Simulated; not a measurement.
# GaP(001) (P6_3mc bulk, slab 10 Å thick) with one adsorbed NH3 per surface cell: relaxation and tunnelling images

Aim: relax GaP(001) (P6_3mc bulk, slab 10 Å thick) with one adsorbed NH3 per surface cell, then simulate its STM images at several biases, and see how charge moves on adsorption.

Program: an electronic-structure code. Level of theory: DFT LDA+D3(BJ), scalar-relativistic, plane waves, PAW. These are calculated values, not measurements.

### Step 1. The starting structure

It takes space group P3 (No. 143, trigonal). The conventional cell has a = 3.842 Å, b = 3.842 Å, c = 28.580 Å, α = 90.00°, β = 90.00°, γ = 120.00°. P (site symmetry 3) is surrounded by 3 Ga at 2.36 Å. Around Ga (site symmetry 3) lie 4 P at 2.36 to 2.37 Å. P (site symmetry 3) is surrounded by 4 Ga at 2.36 to 2.37 Å. Ga (site symmetry 3) is surrounded by 3 H at 2.04 Å and 3 P at 2.36 Å. Only part of the 10 independent sites is listed.

Structure file:

```
P Ga N H
1.0
     3.84172    0.00000    0.00000
    -1.92086    3.32703    0.00000
     0.00000    0.00000   28.58014
P Ga N H
4 4 1 3
Direct
  0.33333 0.66667 0.29741
  0.66667 0.33333 0.40820
  0.33333 0.66667 0.51899
  0.66667 0.33333 0.62979
  0.66667 0.33333 0.32535
  0.33333 0.66667 0.43615
  0.66667 0.33333 0.54694
  0.33333 0.66667 0.65773
  0.00000 0.00000 0.68922
  0.77677 0.73598 0.70259
  0.26402 0.04079 0.70259
  0.95921 0.22323 0.70259
```

Slab cut from the bulk at the bulk's listed lattice constants, lower half held.

### Step 2. Relaxing the atoms

Contents of input.yaml:

```yaml
crystal:
  lattice:
    - [3.84171888, 0.0, 0.0]
    - [-1.92085944, 3.32702615, 0.0]
    - [0.0, 0.0, 28.5801376268]
  atoms:
    - { symbol: P, position: [0.33333333, 0.66666666, 0.2974093446] }
    - { symbol: Ga, position: [0.66666667, 0.33333334, 0.3253532164] }
    - { symbol: P, position: [0.66666667, 0.33333334, 0.4082019004] }
    - { symbol: Ga, position: [0.33333333, 0.66666666, 0.4361457722] }
    - { symbol: P, position: [0.33333333, 0.66666666, 0.5189944464] }
    - { symbol: Ga, position: [0.66666667, 0.33333334, 0.5469383182] }
    - { symbol: P, position: [0.66666667, 0.33333334, 0.6297870023] }
    - { symbol: Ga, position: [0.33333333, 0.66666666, 0.657730874] }
    - { symbol: "N", position: [0.0, 0.0, 0.6892212752] }
    - { symbol: H, position: [0.7767693797, 0.7359798923, 0.7025906554] }
    - { symbol: H, position: [0.2640201081, 0.0407894875, 0.7025906554] }
    - { symbol: H, position: [0.9592105122, 0.2232306202, 0.7025906554] }
basis:
  ecutwfc: 600.0
  fft_grid_basis: typed
kpoints:
  mp_grid: { grid: [9, 9, 1] }
hamiltonian:
  xc: lda
  dispersion: d3bj
  pseudopotentials: { kind: paw }
scf:
  occupations: { method: gaussian, width: 0.05 }
output:
  forces: true
  eigenvalues: true
efield:
  axis: 3
  dipole_correction: true
  ramp_width: 0.04
relax:
  adjacent_minimum: "off"
  f_tol: 0.04
  max_steps: 40
  constraints: [{ sites: [0, 1, 2, 3] }]
```

Started as:

```bash
$ dft run input.yaml --threads 4 --pin off --max-ram 8847MiB --backend cpu --events-out ev --progress --plain --runs-dir out
```

What it wrote:

```text
Warning: the engine holds no damping parameters fitted to this dispersion correction and functional, so the run takes those fitted to pbe (hamiltonian.dispersion, under Limitations)
Warning: RAYON_NUM_THREADS=4 ignored (pool sized by the plan → 4); use --threads N
Engine: dft, x86_64-unknown-linux-gnu
Pseudopotentials: kind: paw
Pseudopotential: P, paw, valence charge 5, recommended cutoff 420 eV (normal), P.paw
Pseudopotential: Ga, paw, valence charge 13, recommended cutoff 420 eV (normal), Ga.paw
Pseudopotential: N, paw, valence charge 5, recommended cutoff 420 eV (normal), N.paw
Pseudopotential: H, paw, valence charge 1, recommended cutoff 420 eV (normal), H.paw
Functional definition: SPW92
  exchange = slater_x
  correlation = pw_c
Crystal: 12 atoms, lattice volume = 365.297 Å³
Basis set: ecut = 600 eV, 12277 PW (Γ)
Bands: 52, of which v1, the nominal top of the filled ones, is band 40 counted from 1 (39 counted from 0)
Symmetry: 3 space group operations
Space group: P3 (ITA 143), of the structure as read, at distance tolerance 7.1e-5 Å
k-points: 15 of 81 (time reversal used)
Non-local potential: P, projectors of the file, l = 0: 2, l = 1: 2, l = 2: 2
Non-local potential: Ga, projectors of the file, l = 0: 2, l = 1: 2, l = 2: 3, l = 3: 1
Non-local potential: N, projectors of the file, l = 0: 2, l = 1: 2, l = 2: 1
Non-local potential: H, projectors of the file, l = 0: 2, l = 1: 1
PAW form: soft (Blöchl's): semilocal exchange-correlation on the pseudo side does not see the compensation charge
PAW frozen core: P, regenerated for the run's functional, and the local potential with it (the file was generated under x = pbe(κ = 0.804, μ = 0.2195149727645171), c = pbe(β = 0.06672455060314922))
PAW frozen core: Ga, regenerated for the run's functional, and the local potential with it (the file was generated under x = pbe(κ = 0.804, μ = 0.2195149727645171), c = pbe(β = 0.06672455060314922))
PAW frozen core: N, regenerated for the run's functional, and the local potential with it (the file was generated under x = pbe(κ = 0.804, μ = 0.2195149727645171), c = pbe(β = 0.06672455060314922))
PAW one-centre angular grid: P, 110 points (default); XC on 64 Gauss nodes
PAW one-centre angular grid: Ga, 590 points (default); XC on 64 Gauss nodes
PAW one-centre angular grid: N, 110 points (default); XC on 64 Gauss nodes
PAW one-centre angular grid: H, 110 points (default); XC on 64 Gauss nodes
Initial density: superposition of atomic densities (neutral atoms: chi_scale 0, normalization atom), corrected by the library's trained network
Initial wavefunctions: pseudopotential atomic-orbital guess
Functional: x = slater, c = lda
SCF iter   1: F=—  HF=-18154.229697 eV  |F-HF|=—  |Δ(HF+E_count)|=         —  Δρ=6.95e-3  dr2=4.64e-1  ethr=1.77e-3  p=0.237 e·Å  D=1.18e-1 V/Å  ΔV_dip=-3.36 eV  dr2_dipole=1.21e-1  V_vac-E_F(+/−)=3.06/6.42 eV  ⟨swp⟩=7.7  Hψ=3811  notcnv=0  defer=45
efield: sawtooth ramp at fractional position 0.9800 (placed from the atoms, in the widest stretch of the axis that holds none; the zero of the levels goes with the place), width 0.0400; the density the first Hamiltonian is built on has a dipole p = 0.237 e·Å; the dipole correction subtracts the counter field D = 1.18e-1 V/Å, which shifts the + side's vacuum level by -3.36 eV against the − side's; the planar-averaged density in the ramp window peaks in size at 9.2e-6 e/Å³
preconditioner: auto → LDOS  [metal: Δε(μ)=0.024 eV  Ē_g=14.024 eV  σ=0.050 eV  W_gap=0.26  n_scr=72 (ndim 8)  ℏωp=17.4 eV  f_vac=0.495  D(μ)=8.15/eV (n_scr^D=60)  β→1.0]
SCF iter   2: F=—  HF=-18154.189334 eV  |F-HF|=—  |Δ(HF+E_count)|=   4.04e-2  Δρ=4.74e-3  dr2=9.20e-1  ethr=5.80e-4  p=0.257 e·Å  D=1.28e-1 V/Å  ΔV_dip=-3.64 eV  dr2_dipole=6.21e-1  V_vac-E_F(+/−)=2.79/6.44 eV  ⟨swp⟩=2.7  Hψ=1585  notcnv=0  defer=99  recentre
SCF iter   3: F=—  HF=-18154.170898 eV  |F-HF|=—  |Δ(HF+E_count)|=   1.84e-2  Δρ=2.62e-3  dr2=8.49e-2  ethr=5.80e-4  p=0.257 e·Å  D=1.27e-1 V/Å  ΔV_dip=-3.63 eV  dr2_dipole=3.64e-2  V_vac-E_F(+/−)=2.77/6.40 eV  ⟨swp⟩=2.0  Hψ=1346  notcnv=0  defer=99
SCF iter   4: F=—  HF=-18154.180296 eV  |F-HF|=—  |Δ(HF+E_count)|=   9.40e-3  Δρ=2.91e-3  dr2=2.50e-1  ethr=1.06e-4  p=0.258 e·Å  D=1.28e-1 V/Å  ΔV_dip=-3.65 eV  dr2_dipole=1.60e-1  V_vac-E_F(+/−)=2.73/6.38 eV  ⟨swp⟩=2.1  Hψ=1348  notcnv=0  defer=99  recentre
SCF iter   5: F=—  HF=-18154.161815 eV  |F-HF|=—  |Δ(HF+E_count)|=   1.85e-2  Δρ=8.62e-4  dr2=7.75e-3  ethr=1.06e-4  p=0.259 e·Å  D=1.28e-1 V/Å  ΔV_dip=-3.67 eV  dr2_dipole=1.89e-3  V_vac-E_F(+/−)=2.68/6.35 eV  ⟨swp⟩=2.0  Hψ=1347  notcnv=0  defer=99
SCF iter   6: F=—  HF=-18154.160992 eV  |F-HF|=—  |Δ(HF+E_count)|=   8.23e-4  Δρ=4.20e-4  dr2=1.68e-3  ethr=9.69e-6  p=0.259 e·Å  D=1.28e-1 V/Å  ΔV_dip=-3.66 eV  dr2_dipole=1.61e-4  V_vac-E_F(+/−)=2.67/6.33 eV  ⟨swp⟩=1.7  Hψ=833  notcnv=0  defer=99
SCF iter   7: F=—  HF=-18154.160748 eV  |F-HF|=—  |Δ(HF+E_count)|=   2.44e-4  Δρ=1.99e-4  dr2=3.98e-4  ethr=2.10e-6  p=0.258 e·Å  D=1.28e-1 V/Å  ΔV_dip=-3.65 eV  dr2_dipole=3.93e-5  V_vac-E_F(+/−)=2.67/6.32 eV  ⟨swp⟩=2.0  Hψ=1046  notcnv=0  defer=99
SCF iter   8: F=—  HF=-18154.160700 eV  |F-HF|=—  |Δ(HF+E_count)|=   4.83e-5  Δρ=1.13e-4  dr2=2.07e-4  ethr=4.98e-7  p=0.257 e·Å  D=1.28e-1 V/Å  ΔV_dip=-3.64 eV  dr2_dipole=7.40e-5  V_vac-E_F(+/−)=2.67/6.32 eV  ⟨swp⟩=2.0  Hψ=1218  notcnv=0  defer=99
SCF iter   9: F=—  HF=-18154.160681 eV  |F-HF|=—  |Δ(HF+E_count)|=   1.83e-5  Δρ=5.12e-5  dr2=5.63e-5  ethr=2.59e-7  p=0.257 e·Å  D=1.27e-1 V/Å  ΔV_dip=-3.64 eV  dr2_dipole=7.03e-6  V_vac-E_F(+/−)=2.67/6.31 eV  ⟨swp⟩=2.3  Hψ=1194  notcnv=0  defer=99
SCF iter  10: F=-18154.160656 eV  HF=-18154.160678 eV  |F-HF|=2.15e-5  |Δ(HF+E_count)|=   3.79e-6  Δρ=2.39e-5  dr2=2.11e-5  ethr=5.00e-8  p=0.257 e·Å  D=1.27e-1 V/Å  ΔV_dip=-3.64 eV  dr2_dipole=1.99e-6  V_vac-E_F(+/−)=2.67/6.31 eV  ⟨swp⟩=16.3  Hψ=4542  notcnv=0
SCF 1 converged in 10 iterations: F = -18154.160656 eV  dr2 = 2.11e-5
relax step   1: F+E_penalty+E_count = -18154.16065605 eV  Δ(F+E_penalty+E_count) = +0.000e0 eV  max|allowed force component| = 3.588e0 eV/Å  Δτ_max = 0.0000 Å  (10 SCF iters, dr2 threshold 4.00e-5 eV, accepted)
[... from here on, the SCF cycles and remarks between the steps are left out ...]
relax step   2: F+E_penalty+E_count = -18155.17833175 eV  Δ(F+E_penalty+E_count) = -1.018e0 eV  max|allowed force component| = 2.379e0 eV/Å  Δτ_max = 0.1950 Å  (8 SCF iters, dr2 threshold 1.00e-4 eV, accepted)
relax step   3: F+E_penalty+E_count = -18155.77610116 eV  Δ(F+E_penalty+E_count) = -5.978e-1 eV  max|allowed force component| = 1.046e0 eV/Å  Δτ_max = 0.1950 Å  (9 SCF iters, dr2 threshold 1.00e-4 eV, accepted)
relax step   4: F+E_penalty+E_count = -18156.13632412 eV  Δ(F+E_penalty+E_count) = -3.602e-1 eV  max|allowed force component| = 2.597e-1 eV/Å  Δτ_max = 0.1944 Å  (6 SCF iters, dr2 threshold 1.00e-4 eV, accepted)
relax step   5: F+E_penalty+E_count = -18156.26116618 eV  Δ(F+E_penalty+E_count) = -1.248e-1 eV  max|allowed force component| = 1.905e-1 eV/Å  Δτ_max = 0.1942 Å  (8 SCF iters, dr2 threshold 4.21e-6 eV, accepted)
relax step   6: F+E_penalty+E_count = -18156.33542603 eV  Δ(F+E_penalty+E_count) = -7.426e-2 eV  max|allowed force component| = 1.814e-1 eV/Å  Δτ_max = 0.2000 Å  (8 SCF iters, dr2 threshold 2.27e-6 eV, accepted)
relax step   7: F+E_penalty+E_count = -18156.37726953 eV  Δ(F+E_penalty+E_count) = -4.184e-2 eV  max|allowed force component| = 1.321e-1 eV/Å  Δτ_max = 0.2000 Å  (7 SCF iters, dr2 threshold 1.77e-5 eV, accepted)
relax step   8: F+E_penalty+E_count = -18156.38691859 eV  Δ(F+E_penalty+E_count) = -9.649e-3 eV  max|allowed force component| = 1.192e-1 eV/Å  Δτ_max = 0.1284 Å  (7 SCF iters, dr2 threshold 9.25e-6 eV, accepted)
relax step   9: F+E_penalty+E_count = -18156.38992875 eV  Δ(F+E_penalty+E_count) = -3.010e-3 eV  max|allowed force component| = 2.486e-1 eV/Å  Δτ_max = 0.1503 Å  (7 SCF iters, dr2 threshold 7.53e-6 eV, accepted)
relax step  10: F+E_penalty+E_count = -18156.39255026 eV  Δ(F+E_penalty+E_count) = -2.622e-3 eV  max|allowed force component| = 9.417e-2 eV/Å  Δτ_max = 0.0233 Å  (5 SCF iters, dr2 threshold 5.03e-5 eV, accepted)
relax step  11: F+E_penalty+E_count = -18156.39292495 eV  Δ(F+E_penalty+E_count) = -3.747e-4 eV  max|allowed force component| = 3.202e-3 eV/Å  Δτ_max = 0.0083 Å  (7 SCF iters, accepted)
SCF converged after 7 iterations
Free energy (F): -18156.392925 eV
Harris-Foulkes:  -18156.392925 eV  (|F-HF|=7.02e-8)
Internal energy: -18156.388079 eV  (E = F + TS)
E sigma→0 (E₀):  -18156.390502 eV
Entropy (-TS):   -0.004846 eV (-0.404 meV/atom)
Fermi energy:    1.210126 eV
Dipole field:    D = 0.136817 V/Å  (p = 0.276200 e·Å, saw-weighted, corrected)
Work function:   Φ+ = 2.4595 eV   Φ− = 6.3697 eV
Levels:          The Fermi level and band energies are counted from a zero that moves with the ramp; work functions are not
--- Per-component energies (eV) ---
  E_band       = -754.535352
  E_kinetic    = 916.489640
  E_local      = -67495.902928  (includes V_loc(G=0)·N_el)
  E_nonlocal   = 1899.846356
  E_hartree    = 33110.315903
  E_xc         = -603.555105
  E_vxc        = -585.317264  (∫ρ·V_xc dr)
  E_paw        = -9929.894548  (= ΣΔE_a)
  E_vpaw       = -1708.351750  (= ΣTr[D̂ρ^β])
  E_aug_tail   = -0.000143  (compensation charges beyond the density's cutoff)
  E_efield     = 0.018894  (sawtooth field / dipole correction)
  E_vefield    = -1.961689  (∫n·V_field dr)
  E_ewald      = 23941.224544
  E_disp       = -2.394062  (pairwise vdW)
  E_core_change = 7.463370  (= ΣΔE_core)
  E_smearing   = -0.004846  (= −TS)
  E_closure    = -0.000000  (closes the sum)
  Σ components = -18156.392925   (vs F -18156.392925, Δ=0.00e0)
--- Forces (eV/Å), atoms counted from 1 ---
  atom   1  P      0.00000000    -0.00000000     0.39405027
  atom   2  Ga    -0.00000000     0.00000000    -0.38602909
  atom   3  P      0.00000000     0.00000000     0.53251197
  atom   4  Ga    -0.00000000    -0.00000000    -0.54325800
  atom   5  P     -0.00000000    -0.00000000     0.00257161
  atom   6  Ga     0.00000000     0.00000000     0.00184639
  atom   7  P     -0.00000000     0.00000000    -0.00259066
  atom   8  Ga    -0.00000000    -0.00000000     0.00320247
  atom   9  N      0.00000000     0.00000000     0.00213794
  atom  10  H      0.00133139     0.00222877    -0.00154238
  atom  11  H     -0.00259587     0.00003863    -0.00154238
  atom  12  H      0.00126448    -0.00226740    -0.00154238
  max |Σ_I F_I| component: 1.84e-4 eV/Å
--- Band table (eV; the first three rows and the last of 15) ---
  k-point 0: bands = ["-17.7507", "-14.5917", "-14.5072", "-14.5072", "-14.4319", "-14.4319", "-14.3068", "-14.2253", "-14.2253", "-14.1442", "-14.1442", "-13.6436", "-13.5510", "-13.5510", "-13.4773", "-13.4773", "-12.9488", "-12.8593", "-12.8593", "-12.7843", "-12.7843", "-12.0148", "-11.1379", "-10.3290", "-9.1677", "-7.4844", "-7.4844", "-5.4860", "-4.0106", "-2.8527", "-1.4490", "-0.8111", "-0.8111", "-0.1201", "-0.1201", "0.5762", "0.6552", "0.6552", "1.2281", "1.6123", "1.6618", "1.6618", "2.3859", "2.9599", "3.4234", "3.8499", "4.2093", "4.2093", "4.4094", "4.9787", "4.9787", "5.2499"]
[... 3 lines left out ...]
--- Relaxed structure (11 steps of the walk, 11 accepted, 0 SCFs on fresh bases) ---
  F+E_penalty+E_count = -18156.39292495 eV   max|allowed force component| = 3.202e-3 eV/Å
  atoms:
    - { symbol: P, position: [0.3333333333333333, 0.6666666666666665, 0.2974093446] }
    - { symbol: Ga, position: [0.6666666666666665, 0.33333333333333326, 0.3253532163999999] }
    - { symbol: P, position: [0.6666666666666665, 0.33333333333333326, 0.40820190039999993] }
    - { symbol: Ga, position: [0.3333333333333333, 0.6666666666666665, 0.4361457722] }
    - { symbol: P, position: [0.3333333333333333, 0.6666666666666665, 0.5182592637953055] }
    - { symbol: Ga, position: [0.6666666666666665, 0.33333333333333326, 0.5432029427378198] }
    - { symbol: P, position: [0.6666666666666665, 0.33333333333333326, 0.62666189911703] }
    - { symbol: Ga, position: [0.3333333333333333, 0.6666666666666665, 0.648433518159395] }
    - { symbol: N, position: [4.3431980421718574e-17, -1.004934297292061e-31, 0.7286599154397145] }
    - { symbol: H, position: [0.7643614507172329, 0.7377327462126395, 0.7415405542728489] }
    - { symbol: H, position: [0.26226725378736054, 0.026628704504593398, 0.7415405542728489] }
    - { symbol: H, position: [0.9733712954954067, 0.235638549282767, 0.7415405542728489] }
```

Wall time 52 s (4 threads of AMD EPYC 9R45 (Zen 5), shared host); peak memory 1.3 GiB.

Step by step:

| step | E - E(step 1) (eV/cell) | largest force component (eV/Å) |
| --- | --- | --- |
| 1 | 0.0000 | 3.5876 |
| 2 | -1.0177 | 2.3795 |
| 3 | -1.6154 | 1.0465 |
| 4 | -1.9757 | 0.2597 |
| 5 | -2.1005 | 0.1905 |
| 6 | -2.1748 | 0.1814 |
| 7 | -2.2166 | 0.1321 |
| 8 | -2.2263 | 0.1192 |
| 9 | -2.2293 | 0.2486 |
| 10 | -2.2319 | 0.0942 |
| 11 | -2.2323 | 0.0032 |

Step 1 is the start.

The cell repeats along c, and a dipole correction in the vacuum removes the field between the copies.

Atoms 1, 2, 3, 4 (counted from 1; the input counts from 0) are held at their places.

Read from this run: work function 2.46 eV (top face), 6.37 eV (bottom face); dipole along +c 0.276 e·Å per cell.

(Part 1 of 3 ends here.)
